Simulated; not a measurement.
# Ba2Cd: response to strain

Ba2Cd is deformed so: equal xy, yz and zx engineering shear strains of -2 %. What stress and forces result, by LAPW and PAW?

Computed with an electronic-structure code (DFT PBEsol, scalar-relativistic, unless a step's input says otherwise).

4 further runs of the same task are left out: 4 that didn't finish. Runs told in other sessions of the task aren't counted.

### 1 The structure to begin with

Symmetry: I4/mmm, No. 139, tetragonal system. Conventional cell: a = 4.272 Å, b = 4.272 Å, c = 15.200 Å, α = 90.00°, β = 90.00°, γ = 90.00°. Ba (site symmetry 4mm) is surrounded by 4 Cd at 3.61 Å and 1 Ba at 3.95 Å. Around Cd (site symmetry 4/mmm) lie 8 Ba at 3.61 Å.

As a file:

```
Ba Cd
1.0
    -2.13600    2.13600    7.60000
     2.13600   -2.13600    7.60000
     2.13600    2.13600   -7.60000
Ba Cd
2 1
Direct
  0.37000 0.37000 0.00000
  0.63000 0.63000 0.00000
  0.00000 0.00000 0.00000
```

Atoms are numbered in the order of the input: Ba1, Ba2, Cd3.

### 2 The deformed structure

Space group I4/mmm before, C2/m after.

### 3 LAPW, all electrons

The input, input.yaml:

```yaml
crystal:
  lattice:
    - [-2.23336, 2.08136, 7.6]
    - [2.08136, -2.23336, 7.6]
    - [2.19064, 2.19064, -7.64272]
  atoms:
    - { symbol: Ba, position: [0.37, 0.37, 0.0] }
    - { symbol: Ba, position: [0.63, 0.63, 0.0] }
    - { symbol: Cd, position: [0.0, 0.0, 0.0] }
kpoints:
  mp_grid: { grid: [14, 14, 14] }
  band_path:
    path:
      - [0.0, 0.0, 0.0]
      - [-0.5, -0.5, 0.5]
      - [-0.9700466122, -0.0299533878, 0.5]
      - [-0.0299533878, 0.0299533878, -0.5]
      - [0.0, 0.0, -0.5]
      - [0.0, 0.0, 0.0]
      - [-0.5, 0.5, 0.0]
      - [-0.5, 0.0, 0.0]
      - [0.0, 0.0, 0.0]
    npoints: 5
scf:
  occupations: { method: fermi_dirac, width: 0.05 }
hamiltonian:
  xc: pbesol
  pseudopotentials: { kind: all_electron, lapw: { basis_error: 0.0005 } }
output:
  forces: true
  stress: true
  eigenvalues: true
```

On the command line:

```sh
> dft run input.yaml --threads 1 --pin off --max-ram 4096MiB --backend cpu --events-out ev --progress --plain --runs-dir out
```

The program printed, cut to the lines that bear on the results:

```text
LAPW: plane waves up to 6.151 Å⁻¹, error target 5.0e-4 eV per atom; small_component_spin mean_spin; Cd in spheres of 1.839 Å, 20 of its electrons in bands, Dirac shells []; Ba in spheres of 1.698 Å, 28 of its electrons in bands, Dirac shells []
[...]
Pseudopotentials: kind: all_electron
Pseudopotential: Ba, LAPW, valence charge 28, Koelling and Harmon's equation, gaussian nucleus
Pseudopotential: Cd, LAPW, valence charge 20, Koelling and Harmon's equation, gaussian nucleus
Functional definition: PBEsol
[...]
Crystal: 3 atoms, lattice volume = 138.658 Å³
Basis set: ecut = 144.1629671364374 eV, 533 PW (Γ), FFT grids on a1+a3, a2+a3, −a1−a2−a3, exchange–correlation at level 2
Bands: 46, of which v1, the nominal top of the filled ones, is band 38 counted from 1 (37 counted from 0)
Symmetry: 4 space group operations
Space group: C2/m (ITA 12), of the structure as read, at distance tolerance 5.2e-5 Å
k-points: 744 of 2744
[...]
SCF iter   1: F=—  HF=-594736.706576 eV  |F-HF|=—  |Δ(HF+E_count)|=         —  Δρ=7.18e-3  dr2=4.99e-1  ethr=6.57e-4  ⟨swp⟩=2.7  Hψ=221844  notcnv=0
[...]
the basis was enlarged: its passes take 219.8 KiB over the memory plan, 1 of 1 planned eigensolver slots
[...]
SCF iter  11: F=-594736.491173 eV  HF=-594736.491173 eV  |F-HF|=2.01e-8  |Δ(HF+E_count)|=   3.52e-8  Δρ=2.72e-6  dr2=2.73e-8  ethr=3.62e-10  ⟨swp⟩=2.0  Hψ=112108  notcnv=0  defer=1
[...]
NSCF: frozen V_eff on 41 k-points
SCF converged after 11 iterations
Free energy (F): -594736.491173 eV
[...]
E sigma→0 (E₀):  -594736.477501 eV
Entropy (-TS):   -0.027344 eV (-9.115 meV/atom)
Fermi energy:    9.259941 eV
[...]
--- Forces (eV/Å), atoms counted from 1 ---
  atom   1  Ba    -0.02965682    -0.02965682     0.00404185
  atom   2  Ba     0.02965682     0.02965682    -0.00404185
  atom   3  Cd     0.00000000     0.00000000     0.00000000
[...]
--- Stress (GPa, compression-positive) ---
       -0.831107       0.236211       0.248311
        0.236211      -0.831107       0.248311
        0.248311       0.248311      -0.736740
  P = ⅓ Tr σ = -0.7997 GPa (-7.997 kbar)
--- Band table (eV; the first three rows and the last of 744) ---
[...]
```

Run time: 9.2 min. Hardware: 1 thread of Arm Neoverse V2, shared host; peak memory 3.4 GiB.

This run gives: pressure -0.80 GPa; no gap; largest force 0.042 eV/Å.

### 4 Frozen-core PAW

The input, input.yaml:

```yaml
crystal:
  lattice:
    - [-2.23336, 2.08136, 7.6]
    - [2.08136, -2.23336, 7.6]
    - [2.19064, 2.19064, -7.64272]
  atoms:
    - { symbol: Ba, position: [0.37, 0.37, 0.0] }
    - { symbol: Ba, position: [0.63, 0.63, 0.0] }
    - { symbol: Cd, position: [0.0, 0.0, 0.0] }
kpoints:
  mp_grid: { grid: [14, 14, 14] }
scf:
  occupations: { method: fermi_dirac, width: 0.05 }
hamiltonian:
  xc: pbesol
  pseudopotentials: { kind: paw }
output:
  forces: true
  stress: true
  eigenvalues: true
  efg: { contact_densities: true }
  write_density: true
  write_potential: true
  elf: true
  volumetric_format: npy
```

On the command line:

```sh
> dft run input.yaml --threads 1 --pin off --max-ram 4096MiB --backend cpu --events-out ev --progress --plain --runs-dir out
```

The program printed, cut to the lines that bear on the results:

```text
[...]
Cd, Ba: output.efg is read without spin–orbit coupling, which moves field gradients at and beside such atoms by some per cent and up to a factor of two; PAW files take it under magnetization.noncollinear and magnetization.spin_orbit
[...]
Pseudopotentials: kind: paw
Pseudopotential: Ba, paw, valence charge 10, recommended cutoff 420 eV (normal)
Pseudopotential: Cd, paw, valence charge 20, recommended cutoff 420 eV (normal)
[... 1 set-up line as earlier in the session ...]
[...]
Crystal: 3 atoms, lattice volume = 138.658 Å³
Basis set: ecut = 420 eV, 2705 PW (Γ), FFT grids on a1−a2, a2, a1+a3, exchange–correlation on 90×120×60 points (8 copies of the dense FFT grid, shifted against one another)
Bands: 24, of which v1, the nominal top of the filled ones, is band 20 counted from 1 (19 counted from 0)
[... 1 set-up line as earlier in the session ...]
[...]
  atom   2  Ba     0.02970086     0.02970086    -0.00373260
  atom   3  Cd    -0.00000000     0.00000000     0.00000000
[...]
--- Stress (GPa, compression-positive) ---
       -0.831656       0.236401       0.248459
        0.236401      -0.831656       0.248459
        0.248459       0.248459      -0.736683
  P = ⅓ Tr σ = -0.8000 GPa (-8.000 kbar)
--- PAW observables at the nuclei: V_zz in 10²¹ V/m², potentials from the cell's mean, atoms counted from 1 ---
  atom   1  Ba V_zz =    +1.388141   η = 0.3412   by run symmetry: allowed
            electrostatic potential = -9620.650805 V   contact ρ = 2062673.373293 e/Å³
  atom   2  Ba V_zz =    +1.388141   η = 0.3412   by run symmetry: allowed
            electrostatic potential = -9620.650805 V   contact ρ = 2062673.373293 e/Å³
  atom   3  Cd V_zz =    +1.875959   η = 0.2808   by run symmetry: allowed
            electrostatic potential = -7704.172168 V   contact ρ = 1034460.845561 e/Å³
--- Band table (eV; the first three rows and the last of 744) ---
[... band rows left out ...]
[...]
```

It took 3.1 min on 1 thread of Arm Neoverse V2, shared host; peak memory 1.8 GiB.

In short: pressure -0.80 GPa; no gap; largest force 0.042 eV/Å; Vzz Ba1 1.39 (η = 0.34), Cd3 1.88 (η = 0.28) (10²¹ V/m²).

The fields are shown in the conventional cell of this run's space group, carried over from its grid by interpolation.

Density in a lattice plane of the grid's cell (edges 5.98 and 8.09 Å, at 0.000 of the third edge), which holds Ba and Cd.

Ten even steps from ' ' (0.03 e/Å³) to '@' (26.59 e/Å³):
```
++::                            ..==
                                    
                                    
                                    
                                    
                                    
                                    
                                    
                                    
                                    
                                    
                                    
                                    
                                    
                                    
                                    
                                    
                                    
++==..                            ::
@@**..                          ..**
```
Columns run along the first of these edges and rows up along the second, over one cell in 18 and 20 even steps from the bottom left corner. Atoms in the plane (fractional): Ba at (0.63, 0.26), Ba at (0.37, 0.74), Cd at (0.00, 0.00).

ELF in the same plane.

Ten even steps from ' ' (0.01) to '@' (0.92):
```
##++--::::::            ::--::--++**
--::::::....--++**++--....::::::--==
::::::..::**@@@@@@@@##::..::--::::::
--::..::##@@##==**@@%%--..::--------
--....**@@**    --@@%%--..::========
::..--%%@@**..::##@@**....--++++++==
....--##@@@@%%@@@@##::..::==****++==
......++##%%%%##==....::==++++++++==
::..  ..::::::..  ....::::::::::----
::....        ..........        ....
::----::::::::::....  ..::::::..  ..
..==++++++++==::....==##%%%%##++....
..==++****==::..::##@@@@%%@@@@##--..
::==++++++--....**@@##::..**@@%%--..
--========::..--%%@@--    **@@**....
----------::..--%%@@**==##@@##::..::
::::::::--::..::##@@@@@@@@**::..::::
--==--::::::....--++**++--....::::::
##**++--::--::            ::::::--++
@@##==::::--::          ::--::::==##
```
Columns run along the first of these edges and rows up along the second, over one cell in 18 and 20 even steps from the bottom left corner. Atoms in the plane (fractional): Ba at (0.63, 0.26), Ba at (0.37, 0.74), Cd at (0.00, 0.00).

Both are smooth fields of the valence electrons: close to the nuclei they are not physical.

The highest ELF values outside the cores: 0.60 between the atoms, 2.7 Å from Cd.

### 5 Stress and forces compared

Stress (GPa, compression positive):

| method | xx | yy | zz | yz | xz | xy |
| --- | --- | --- | --- | --- | --- | --- |
| LAPW | -0.83 | -0.83 | -0.74 | 0.25 | 0.25 | 0.24 |
| PAW | -0.83 | -0.83 | -0.74 | 0.25 | 0.25 | 0.24 |

Forces (eV/Å):

| atom | LAPW x | LAPW y | LAPW z | PAW x | PAW y | PAW z |
| --- | --- | --- | --- | --- | --- | --- |
| Ba1 | -0.030 | -0.030 | 0.004 | -0.030 | -0.030 | 0.004 |
| Ba2 | 0.030 | 0.030 | -0.004 | 0.030 | 0.030 | -0.004 |
| Cd3 | 0.000 | 0.000 | 0.000 | 0.000 | 0.000 | 0.000 |

```
method  pressure (GPa)  largest force (eV/Å)  Vzz Ba1 (10²¹ V/m²)  Vzz Cd3 (10²¹ V/m²)  SCF cycles, by the record's count
  LAPW           -0.80                 0.042                    –                    –                                 11
   PAW           -0.80                 0.042                 1.39                 1.88                                  6
```

### 6 Results

| quantity | value |
| --- | --- |
| pressure | LAPW -0.80, PAW -0.80 GPa |
| largest shear or deviatoric stress (LAPW) | 0.25 GPa |

The largest part of the stress beyond the pressure is 0.25 GPa in size; the atoms are carried along and not relaxed. No run of the undeformed cell stands beside it, so pressure and stress hold what the given cell had before the change, as far as its symmetry allows. PAW: stress within 0.01 GPa of LAPW, forces within 1 meV/Å. Spin-orbit coupling is left out, though the cell holds Ba; in elements this heavy it can shift bands and gaps by tenths of an eV.
